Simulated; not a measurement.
# GaN2H (quintet): one geometry, many settings

Aim: run GaN2H (quintet) at one geometry under a spread of methods and options, and see what each costs and gives.

Method: the settings change from run to run; program: unnamed code, Gaussian basis.

34 further runs of the same task are left out: 4 for a known fault of the program, 11 that didn't finish, 19 set aside as unsound or not needed.

**1. What is computed**

The geometry is a PBE0/def2-TZVP stationary point (not a proven minimum) of the parent state, kept for this charge and spin. No spin-orbit coupling is included. The filled d shell of Ga may be among the frozen orbitals whatever the setting's name suggests; the logs give the count.

4 atoms, charge 0, spin multiplicity 5.

Atoms are counted from 1 here; the program's logs count them from 0.

Bond lengths: Ga1–N2 1.931 Å, N2–N3 1.221 Å, N3–H4 1.025 Å. Angles: Ga1–N2–N3 159.6°, N2–N3–H4 120.5°.

**2. MRCISD+Q(relaxed)(4,5)/STO-3G**

Input file in.yaml:

```yaml
crystal:
  periodic: [false, false, false]
  atoms:
    - {symbol: Ga, position_ang: [0.000012, -0.128408, 2.216041]}
    - {symbol: N, position_ang: [0.000052, 0.027110, 0.291499]}
    - {symbol: N, position_ang: [0.000009, -0.304058, -0.883846]}
    - {symbol: H, position_ang: [-0.000074, 0.405356, -1.623694]}
basis:
  gaussian: {orbitals: STO-3G}
magnetization: {spin_polarized: false, initial_magnetization: 4}
correlation: {method: fic_mrcisd_q_relaxed, electrons: outside_noble_gas, active_space: {window: {electrons: 4, orbitals: 5}}}
```

Run with:

```console
$ dft run in.yaml --threads 1 --pin off --events-out ev --progress --plain --max-ram 2393MiB
```

The log of the run:

```text
Functional definition: HF
  name "HF"
  cite "Fock, Z. Phys. 61, 126 (1930) doi:10.1007/BF01340294"
  parent pbe
  exchange = exact_x
  correlation = 0
324 factors; integrals over basis functions are off by at most 4.4e-5 eV
mean field evaluation 1: about -54660.6386 eV, gradient 2.9e1 eV
mean field evaluation 2: about -54660.7398 eV, gradient 2.9e1 eV
mean field evaluation 4: about -54664.0794 eV, gradient 1.6e1 eV
mean field evaluation 8: about -54665.5744 eV, gradient 3.1e0 eV
mean field evaluation 16: about -54666.0480 eV, gradient 8.6e-1 eV
mean field evaluation 32: about -54666.0587 eV, gradient 2.2e-2 eV
mean field evaluation 64: about -54666.0583 eV, gradient 1.8e-1 eV
mean field evaluation 96: about -54666.0599 eV, gradient 1.3e-1 eV
mean field evaluation 128: about -54664.9973 eV, gradient 4.1e-1 eV
mean field evaluation 160: about -54661.4629 eV, gradient 5.5e0 eV
mean field evaluation 192: about -54664.9310 eV, gradient 5.4e-1 eV
mean field -54666.06068123 eV, -2008.9406760483 hartree, gradient 1.4e-6 eV, S^2 6.000000; 15 other end points of the search recorded, 0 dependent functions left out
reference -54666.06068123 eV, -2008.9406760483 hartree; 25, 21 occupied and 4, 8 virtual orbitals, 324 factors
state -54666.06068123 eV, -2008.9406760483 hartree
contracted CI cycle   1: correlation 0.00000000 eV, 0.0000000000 hartree, residual 1.47e1 eV
contracted CI cycle   2: correlation -3.81879832 eV, -0.1403382498 hartree, residual 3.30e0 eV
contracted CI cycle   3: correlation -4.11759036 eV, -0.1513186546 hartree, residual 1.35e0 eV
contracted CI cycle   4: correlation -4.16698781 eV, -0.1531339774 hartree, residual 5.28e-1 eV
contracted CI cycle   5: correlation -4.17499392 eV, -0.1534281965 hartree, residual 1.70e-1 eV
contracted CI cycle   6: correlation -4.17579215 eV, -0.1534575309 hartree, residual 6.41e-2 eV
contracted CI cycle   7: correlation -4.17591793 eV, -0.1534621534 hartree, residual 2.69e-2 eV
contracted CI cycle   8: correlation -4.17593939 eV, -0.1534629419 hartree, residual 9.33e-3 eV
contracted CI cycle   9: correlation -4.17594217 eV, -0.1534630442 hartree, residual 4.10e-3 eV
contracted CI cycle  10: correlation -4.17594264 eV, -0.1534630614 hartree, residual 1.55e-3 eV
state -54666.06068123 eV, -2008.9406760483 hartree; corrected -54670.70377446 eV, -2009.1113065774 hartree
WARN: 1 active orbitals are nearly empty or full. The corrections depend on them more than the energy does, and are more stable in an active space without them
Total energy: -54670.70377446 eV, -2009.1113065774 hartree
```

It took 2.9 s on 1 thread of Arm Neoverse V2, shared host.

From the report: 5 determinants; active occupations 1.00, 1.00, 1.00, 1.00, 0.00. The report marks this result as in doubt.

**3. HF/cc-pVDZ**

in.yaml, as its differences from that of step 2:

```diff
@@ -8,4 +8,7 @@
 basis:
-  gaussian: {orbitals: STO-3G}
+  gaussian: {orbitals: cc-pVDZ}
 magnetization: {spin_polarized: false, initial_magnetization: 4}
-correlation: {method: fic_mrcisd_q_relaxed, electrons: outside_noble_gas, active_space: {window: {electrons: 4, orbitals: 5}}}
+hamiltonian: {xc: hf}
+accuracy: high
+scf: {lower_state_search: light}
+output: {forces: true, orbitals: {seedname: orbitals}}
```

Same command.

The log of the run:

```text
Functional definition: HF
  name "HF"
  cite "Fock, Z. Phys. 61, 126 (1930) doi:10.1007/BF01340294"
  parent pbe
  exchange = exact_x
  correlation = 0
1254 factors; integrals over basis functions are off by at most 4.5e-9 eV
mean field evaluation 1: about -55305.9540 eV, gradient 1.5e1 eV
mean field evaluation 2: about -55306.0688 eV, gradient 1.5e1 eV
mean field evaluation 4: about -55307.5482 eV, gradient 4.0e0 eV
mean field evaluation 8: about -55307.6617 eV, gradient 5.2e-1 eV
mean field evaluation 16: about -55307.6780 eV, gradient 1.4e-8 eV
mean field evaluation 32: about -55307.5810 eV, gradient 5.0e-1 eV
mean field evaluation 64: about -55307.6740 eV, gradient 1.7e-1 eV
mean field evaluation 96: about -55293.9595 eV, gradient 4.4e1 eV
mean field evaluation 128: about -55304.9970 eV, gradient 3.4e0 eV
mean field evaluation 160: about -55307.6701 eV, gradient 4.2e-1 eV
mean field -55307.67802608 eV, -2032.5196785680 hartree, gradient 3.3e-8 eV, S^2 6.000000; 2 other end points of the search recorded, 0 dependent functions left out
the calculation of the forces begins
reference -55307.67802608 eV, -2032.5196785680 hartree; 25, 21 occupied and 35, 39 virtual orbitals, 1254 factors
Total energy: -55307.67802608 eV, -2032.5196785680 hartree
Atom 0 at     0.000012    -0.128408     2.216041 Å, force     0.000042    -0.073528    -1.181893 eV/Å
Atom 1 at     0.000052     0.027110     0.291499 Å, force    -0.000094     0.706251     0.776642 eV/Å
Atom 2 at     0.000009    -0.304058    -0.883846 Å, force    -0.000018    -0.683672    -0.320510 eV/Å
Atom 3 at    -0.000074     0.405356    -1.623694 Å, force     0.000070     0.050949     0.725761 eV/Å
Dipole moment:    -0.000046     0.239229     0.198243 e Å
```

Run time: 4 s. Hardware: 1 thread of Arm Neoverse V2, shared host.

**4. BCCD on ROHF/cc-pVDZ**

in.yaml, as its differences from that of step 3:

```diff
@@ -10,5 +10,4 @@
 magnetization: {spin_polarized: false, initial_magnetization: 4}
-hamiltonian: {xc: hf}
-accuracy: high
-scf: {lower_state_search: light}
-output: {forces: true, orbitals: {seedname: orbitals}}
+correlation: {method: bccd, electrons: outside_noble_gas}
+scf: {lower_state_search: off}
+output: {forces: true}
```

Launched as before.

The log of the run:

```text
Functional definition: HF
  name "HF"
  cite "Fock, Z. Phys. 61, 126 (1930) doi:10.1007/BF01340294"
  parent pbe
  exchange = exact_x
  correlation = 0
these checks for a lower state are left out or cut short: starts, cluster_reference, orbital_swaps, neighbouring_geometries, increment
642 factors; integrals over basis functions are off by at most 1.5e-3 eV
mean field evaluation 1: about -55305.9622 eV, gradient 1.5e1 eV
mean field evaluation 2: about -55306.0696 eV, gradient 1.5e1 eV
mean field evaluation 4: about -55307.5491 eV, gradient 4.0e0 eV
mean field evaluation 8: about -55307.6615 eV, gradient 5.2e-1 eV
mean field evaluation 16: about -55307.6778 eV, gradient 1.9e-6 eV
mean field -55307.67784085 eV, -2032.5196717606 hartree, gradient 2.2e-6 eV, S^2 6.000000; 0 other end points of the search recorded, 0 dependent functions left out
16 core orbitals not correlated, not the lowest: weight in the atoms' cores, before any rotation towards them, 0.875 or more for the frozen orbitals, at most 0.161 for the correlated occupied ones
reference -55307.67784085 eV, -2032.5196717606 hartree; 9, 5 occupied and 35, 39 virtual orbitals, 642 factors
second order -9.14912076 eV of doubles, -0.20389171 eV of singles
cycle   1  -9.33370845 eV  change    2.4e-2 eV  update   1.2e-1
cycle   2  -9.66914507 eV  change   -3.4e-1 eV  update   4.3e-2
cycle   3  -9.79128478 eV  change   -1.2e-1 eV  update   4.1e-2
cycle   4  -9.78219220 eV  change    9.1e-3 eV  update   2.3e-2
cycle   5  -9.74797346 eV  change    3.4e-2 eV  update   1.5e-2
cycle   6  -9.74933360 eV  change   -1.4e-3 eV  update   7.2e-3
cycle   7  -9.74607947 eV  change    3.3e-3 eV  update   4.1e-3
cycle   8  -9.74765996 eV  change   -1.6e-3 eV  update   2.2e-3
cycle   9  -9.74818458 eV  change   -5.2e-4 eV  update   1.1e-3
cycle  10  -9.74788915 eV  change    3.0e-4 eV  update   5.0e-4
cycle  11  -9.74847871 eV  change   -5.9e-4 eV  update   2.2e-4
cycle  12  -9.74854823 eV  change   -7.0e-5 eV  update   1.0e-4
cycle  13  -9.74851507 eV  change    3.3e-5 eV  update   3.7e-5
cycle  14  -9.74855284 eV  change   -3.8e-5 eV  update   1.8e-5
cycle  15  -9.74854716 eV  change    5.7e-6 eV  update   7.8e-6
cycle  16  -9.74854476 eV  change    2.4e-6 eV  update   4.1e-6
cycle  17  -9.74854489 eV  change   -1.3e-7 eV  update   1.7e-6
cycle  18  -9.74854414 eV  change    7.5e-7 eV  update   7.6e-7
cycle  19  -9.74854457 eV  change   -4.4e-7 eV  update   3.6e-7
cycle  20  -9.74854474 eV  change   -1.6e-7 eV  update   1.7e-7
the calculation of the forces begins
Total energy: -55317.42638558 eV, -2032.8779241718 hartree
Atom 0 at     0.000012    -0.128408     2.216041 Å, force     0.000054    -0.144553    -0.265792 eV/Å
Atom 1 at     0.000052     0.027110     0.291499 Å, force    -0.000118     0.573325     0.061537 eV/Å
Atom 2 at     0.000009    -0.304058    -0.883846 Å, force     0.000053    -0.991616     0.435934 eV/Å
Atom 3 at    -0.000074     0.405356    -1.623694 Å, force     0.000011     0.562844    -0.231679 eV/Å
Dipole moment:    -0.000040     0.206725    -0.227177 e Å
Checks for a lower state left out: starts, cluster_reference, orbital_swaps, neighbouring_geometries, increment
```

Wall time 8 s (1 thread of Arm Neoverse V2, shared host); peak memory 0.25 GiB.

From the report: correlation -9.7485 eV; largest double amplitude 0.07.

**5. CCSD/cc-pVDZ**

in.yaml, as its differences from that of step 4:

```diff
@@ -10,4 +10,3 @@
 magnetization: {spin_polarized: false, initial_magnetization: 4}
-correlation: {method: bccd, electrons: outside_noble_gas}
-scf: {lower_state_search: off}
-output: {forces: true}
+hamiltonian: {xc: {name: B3LYP}}
+correlation: {method: ccsd, electrons: outside_noble_gas, diis_vectors: 1}
```

Launched as before.

The log of the run:

```text
Functional definition: B3LYP
  name "B3LYP"
  cite "Stephens, Devlin, Chabalowski & Frisch, J. Phys. Chem. 98, 11623 (1994) doi:10.1021/j100096a001"
  cite "Becke, Phys. Rev. A 38, 3098 (1988) doi:10.1103/PhysRevA.38.3098"
  cite "Lee, Yang & Parr, Phys. Rev. B 37, 785 (1988) doi:10.1103/PhysRevB.37.785"
  cite "Vosko, Wilk & Nusair, Can. J. Phys. 58, 1200 (1980) doi:10.1139/p80-159"
  parameter a0 = 0.2
  parameter ax = 0.72
  parameter ac = 0.81
  exchange = (1 - a0 - ax)*slater_x + ax*b88_x + a0*exact_x
  correlation = (1 - ac)*vwn_rpa_c + ac*lyp_c
642 factors; integrals over basis functions are off by at most 1.5e-3 eV
mean field evaluation 1: about -55364.2896 eV, gradient 3.6e1 eV
mean field evaluation 2: about -55364.3994 eV, gradient 3.6e1 eV
mean field evaluation 4: about -55367.0686 eV, gradient 1.5e1 eV
mean field evaluation 8: about -55368.5567 eV, gradient 4.5e-1 eV
mean field evaluation 16: about -55368.5631 eV, gradient 1.1e-3 eV
mean field evaluation 32: about -55368.5602 eV, gradient 6.9e-1 eV
mean field evaluation 64: about -55365.1005 eV, gradient 6.6e-1 eV
mean field -55368.56312855 eV, -2034.7571648142 hartree, gradient 7.7e-6 eV, S^2 6.000000; 4 other end points of the search recorded, 0 dependent functions left out
mean field evaluation 96: about -55307.7237 eV, gradient 3.1e0 eV
mean field evaluation 128: about -55305.4588 eV, gradient 2.5e0 eV
16 core orbitals not correlated, not the lowest: weight in the atoms' cores, before any rotation towards them, 0.926 or more for the frozen orbitals, at most 0.079 for the correlated occupied ones
reference -55306.94493344 eV, -2032.4927379103 hartree; 9, 5 occupied and 35, 39 virtual orbitals, 642 factors
second order -9.91480027 eV of doubles, -0.55607200 eV of singles
cycle   1  -9.77893908 eV  change    6.9e-1 eV  update   1.1e-1
cycle   2  -10.14694461 eV  change   -3.7e-1 eV  update   4.1e-2
cycle   3  -10.20425209 eV  change   -5.7e-2 eV  update   2.0e-2
cycle   4  -10.23487512 eV  change   -3.1e-2 eV  update   1.3e-2
cycle   5  -10.24759184 eV  change   -1.3e-2 eV  update   8.6e-3
cycle   6  -10.24404183 eV  change    3.6e-3 eV  update   4.1e-3
cycle   7  -10.24227251 eV  change    1.8e-3 eV  update   3.6e-3
cycle   8  -10.24259303 eV  change   -3.2e-4 eV  update   2.7e-3
cycle   9  -10.24159611 eV  change    1.0e-3 eV  update   2.1e-3
cycle  10  -10.24342641 eV  change   -1.8e-3 eV  update   1.0e-3
cycle  11  -10.24312050 eV  change    3.1e-4 eV  update   8.9e-4
cycle  12  -10.24352525 eV  change   -4.0e-4 eV  update   6.3e-4
cycle  13  -10.24367045 eV  change   -1.5e-4 eV  update   5.1e-4
cycle  14  -10.24397621 eV  change   -3.1e-4 eV  update   2.2e-4
cycle  15  -10.24389363 eV  change    8.3e-5 eV  update   1.8e-4
cycle  16  -10.24393669 eV  change   -4.3e-5 eV  update   1.2e-4
cycle  17  -10.24395594 eV  change   -1.9e-5 eV  update   9.2e-5
cycle  18  -10.24400617 eV  change   -5.0e-5 eV  update   3.2e-5
cycle  19  -10.24399768 eV  change    8.5e-6 eV  update   2.5e-5
cycle  20  -10.24400485 eV  change   -7.2e-6 eV  update   1.4e-5
cycle  21  -10.24401176 eV  change   -6.9e-6 eV  update   1.0e-5
Total energy: -55317.18894520 eV, -2032.8691983989 hartree
```

Run time: 9.5 s. Hardware: 1 thread of Arm Neoverse V2, shared host.

From the report: correlation -10.2440 eV; T1 0.027; largest double amplitude 0.07. The orbitals are Kohn-Sham ones, so correlation energy and T1 don't compare with those on Hartree-Fock orbitals.

**6. MP2 on UHF/cc-pVDZ**

in.yaml, as its differences from that of step 5:

```diff
@@ -9,4 +9,4 @@
   gaussian: {orbitals: cc-pVDZ}
-magnetization: {spin_polarized: false, initial_magnetization: 4}
-hamiltonian: {xc: {name: B3LYP}}
-correlation: {method: ccsd, electrons: outside_noble_gas, diis_vectors: 1}
+magnetization: {spin_polarized: true, initial_magnetization: 4}
+correlation: {method: mp2, electrons: outside_noble_gas}
+output: {forces: true}
```

Same command.

The log of the run:

```text
Functional definition: HF
  name "HF"
  cite "Fock, Z. Phys. 61, 126 (1930) doi:10.1007/BF01340294"
  parent pbe
  exchange = exact_x
  correlation = 0
642 factors; integrals over basis functions are off by at most 1.5e-3 eV
mean field evaluation 1: about -55305.8457 eV, gradient 1.5e1 eV
mean field evaluation 2: about -55305.9657 eV, gradient 1.5e1 eV
mean field evaluation 4: about -55307.8188 eV, gradient 2.9e0 eV
mean field evaluation 8: about -55308.0162 eV, gradient 4.2e-1 eV
mean field evaluation 16: about -55308.0362 eV, gradient 2.7e-6 eV
mean field evaluation 32: about -55308.0337 eV, gradient 4.0e-1 eV
mean field evaluation 64: about -55307.9252 eV, gradient 2.3e0 eV
mean field -55308.03617494 eV, -2032.5328402956 hartree, gradient 2.2e-6 eV, S^2 6.031490; 8 other end points of the search recorded, 0 dependent functions left out
16 core orbitals not correlated, not the lowest: weight in the atoms' cores, before any rotation towards them, 0.841 or more for the frozen orbitals, at most 0.211 for the correlated occupied ones
reference -55308.03617494 eV, -2032.5328402956 hartree; 9, 5 occupied and 35, 39 virtual orbitals, 642 factors
second order -8.83053280 eV of doubles, -0.00000000 eV of singles
the calculation of the forces begins
Total energy: -55316.86670774 eV, -2032.8573563904 hartree
Atom 0 at     0.000012    -0.128408     2.216041 Å, force     0.000078    -0.167683    -0.158926 eV/Å
Atom 1 at     0.000052     0.027110     0.291499 Å, force    -0.000238    -0.212704    -2.226089 eV/Å
Atom 2 at     0.000009    -0.304058    -0.883846 Å, force     0.000129    -0.036866     2.826762 eV/Å
Atom 3 at    -0.000074     0.405356    -1.623694 Å, force     0.000030     0.417253    -0.441747 eV/Å
Dipole moment:    -0.000040     0.193341    -0.399524 e Å
```

Run time: 3.9 s. Hardware: 1 thread of Arm Neoverse V2, shared host.

From the report: ⟨S²⟩ of the determinant 6.031 (pure quintet: 6.00).

**7. CCSD(T) on UHF/def2-SVP**

in.yaml, as its differences from that of step 6:

```diff
@@ -8,5 +8,6 @@
 basis:
-  gaussian: {orbitals: cc-pVDZ}
+  gaussian: {orbitals: def2-SVP}
 magnetization: {spin_polarized: true, initial_magnetization: 4}
-correlation: {method: mp2, electrons: outside_noble_gas}
+correlation: {method: ccsd_t, electrons: outside_noble_gas}
+accuracy: high
 output: {forces: true}
```

The command is unchanged.

The log of the run:

```text
Functional definition: HF
  name "HF"
  cite "Fock, Z. Phys. 61, 126 (1930) doi:10.1007/BF01340294"
  parent pbe
  exchange = exact_x
  correlation = 0
1274 factors; integrals over basis functions are off by at most 8.1e-9 eV
mean field evaluation 1: about -55297.4258 eV, gradient 1.5e1 eV
mean field evaluation 2: about -55297.5545 eV, gradient 1.5e1 eV
mean field evaluation 4: about -55299.3911 eV, gradient 3.0e0 eV
mean field evaluation 8: about -55299.5720 eV, gradient 3.8e-1 eV
mean field evaluation 16: about -55299.5883 eV, gradient 1.4e-7 eV
mean field evaluation 32: about -55299.5868 eV, gradient 1.3e-1 eV
mean field evaluation 64: about -55299.5883 eV, gradient 2.0e-7 eV
mean field evaluation 96: about -55299.4100 eV, gradient 1.0e0 eV
mean field evaluation 128: about -55289.5680 eV, gradient 2.2e1 eV
mean field evaluation 160: about -55296.9786 eV, gradient 1.1e-3 eV
mean field evaluation 192: about -55296.4423 eV, gradient 3.0e0 eV
mean field evaluation 224: about -55294.4247 eV, gradient 1.2e-3 eV
mean field evaluation 256: about -55296.4044 eV, gradient 5.2e-1 eV
mean field evaluation 288: about -55297.3531 eV, gradient 1.5e1 eV
mean field evaluation 320: about -55299.2502 eV, gradient 5.8e-1 eV
mean field evaluation 352: about -55296.4515 eV, gradient 3.5e-1 eV
mean field evaluation 384: about -55296.9751 eV, gradient 4.2e-3 eV
mean field evaluation 416: about -55296.1669 eV, gradient 3.0e0 eV
mean field evaluation 448: about -55296.9783 eV, gradient 7.1e-2 eV
mean field evaluation 480: about -55296.4920 eV, gradient 3.1e0 eV
mean field evaluation 512: about -55296.9751 eV, gradient 3.7e-3 eV
mean field evaluation 544: about -55294.0824 eV, gradient 4.1e-1 eV
mean field evaluation 576: about -55294.2826 eV, gradient 2.6e0 eV
mean field evaluation 608: about -55297.1942 eV, gradient 3.5e0 eV
mean field evaluation 640: about -55293.4327 eV, gradient 2.1e-1 eV
mean field evaluation 672: about -55296.8221 eV, gradient 4.7e-1 eV
mean field -55299.58826198 eV, -2032.2223852206 hartree, gradient 3.4e-8 eV, S^2 6.029529; 13 other end points of the search recorded, 0 dependent functions left out
determinant -55299.58826198 eV, -2032.2223852206 hartree, with singles and doubles -55308.98341337 eV, -2032.5676506658 hartree
determinant -55299.26826653 eV, -2032.2106256048 hartree, with singles and doubles -55308.41006977 eV, -2032.5465806774 hartree
determinant -55296.97855170 eV, -2032.1264801368 hartree, with singles and doubles -55305.29510049 eV, -2032.4321076676 hartree
determinant -55296.97507113 eV, -2032.1263522283 hartree, with singles and doubles -55305.26741741 eV, -2032.4310903330 hartree
determinant -55296.95076079 eV, -2032.1254588395 hartree, with singles and doubles -55306.56317762 eV, -2032.4787086426 hartree
determinant -55296.45354319 eV, -2032.1071864298 hartree, with singles and doubles -55306.12987935 eV, -2032.4627852249 hartree
16 core orbitals not correlated, not the lowest: weight in the atoms' cores, before any rotation towards them, 0.859 or more for the frozen orbitals, at most 0.205 for the correlated occupied ones
reference -55299.58826198 eV, -2032.2223852206 hartree; 9, 5 occupied and 40, 44 virtual orbitals, 1274 factors
second order -8.76420214 eV of doubles, -0.00000000 eV of singles
cycle   1  -9.39794415 eV  change   -2.8e-3 eV  update   5.7e-3
cycle   2  -9.40163409 eV  change   -3.7e-3 eV  update   3.9e-3
cycle   3  -9.40242800 eV  change   -7.9e-4 eV  update   3.0e-3
cycle   4  -9.40257433 eV  change   -1.5e-4 eV  update   1.3e-3
cycle   5  -9.40448894 eV  change   -1.9e-3 eV  update   5.5e-4
cycle   6  -9.40577597 eV  change   -1.3e-3 eV  update   2.7e-4
cycle   7  -9.40582157 eV  change   -4.6e-5 eV  update   7.9e-5
cycle   8  -9.40579967 eV  change    2.2e-5 eV  update   4.2e-5
cycle   9  -9.40580791 eV  change   -8.2e-6 eV  update   1.4e-5
cycle  10  -9.40581107 eV  change   -3.2e-6 eV  update   6.5e-6
cycle  11  -9.40582344 eV  change   -1.2e-5 eV  update   2.9e-6
cycle  12  -9.40582526 eV  change   -1.8e-6 eV  update   1.1e-6
cycle  13  -9.40582449 eV  change    7.8e-7 eV  update   4.6e-7
cycle  14  -9.40582442 eV  change    6.8e-8 eV  update   2.1e-7
cycle  15  -9.40582438 eV  change    3.8e-8 eV  update   1.1e-7
cycle  16  -9.40582439 eV  change   -7.2e-9 eV  update   7.1e-8
cycle  17  -9.40582444 eV  change   -5.0e-8 eV  update   5.2e-8
cycle  18  -9.40582430 eV  change    1.4e-7 eV  update   9.1e-8
cycle  19  -9.40582432 eV  change   -2.2e-8 eV  update   4.4e-8
cycle  20  -9.40582431 eV  change    9.9e-9 eV  update   3.3e-8
cycle  21  -9.40582430 eV  change    6.0e-9 eV  update   2.9e-8
cycle  22  -9.40582429 eV  change    8.2e-9 eV  update   2.1e-8
cycle  23  -9.40582429 eV  change    6.5e-9 eV  update   1.1e-8
cycle  24  -9.40582429 eV  change   -4.8e-9 eV  update   4.8e-9
cycle  25  -9.40582430 eV  change   -4.0e-9 eV  update   2.5e-9
cycle  26  -9.40582430 eV  change   -2.1e-9 eV  update   1.3e-9
cycle  27  -9.40582430 eV  change   -1.4e-9 eV  update  6.4e-10
cycle  28  -9.40582430 eV  change  -6.9e-10 eV  update  2.6e-10
perturbative correction -0.35946014 eV, -0.0132099163 hartree
the calculation of the forces begins
Total energy: -55309.35354642 eV, -2032.5812528045 hartree
Atom 0 at     0.000012    -0.128408     2.216041 Å, force     0.000057    -0.139180    -0.378912 eV/Å
Atom 1 at     0.000052     0.027110     0.291499 Å, force    -0.000119     0.503164     0.128166 eV/Å
Atom 2 at     0.000009    -0.304058    -0.883846 Å, force     0.000050    -0.865066     0.513870 eV/Å
Atom 3 at    -0.000074     0.405356    -1.623694 Å, force     0.000013     0.501082    -0.263123 eV/Å
Dipole moment:    -0.000041     0.215759    -0.250821 e Å
```

Wall time 43 s (1 thread of Arm Neoverse V2, shared host); peak memory 0.42 GiB.

From the report: ⟨S²⟩ of the determinant 6.030 (pure quintet: 6.00); correlation -9.7653 eV; T1 0.053; largest double amplitude 0.08.

[end of part 1 of 2]
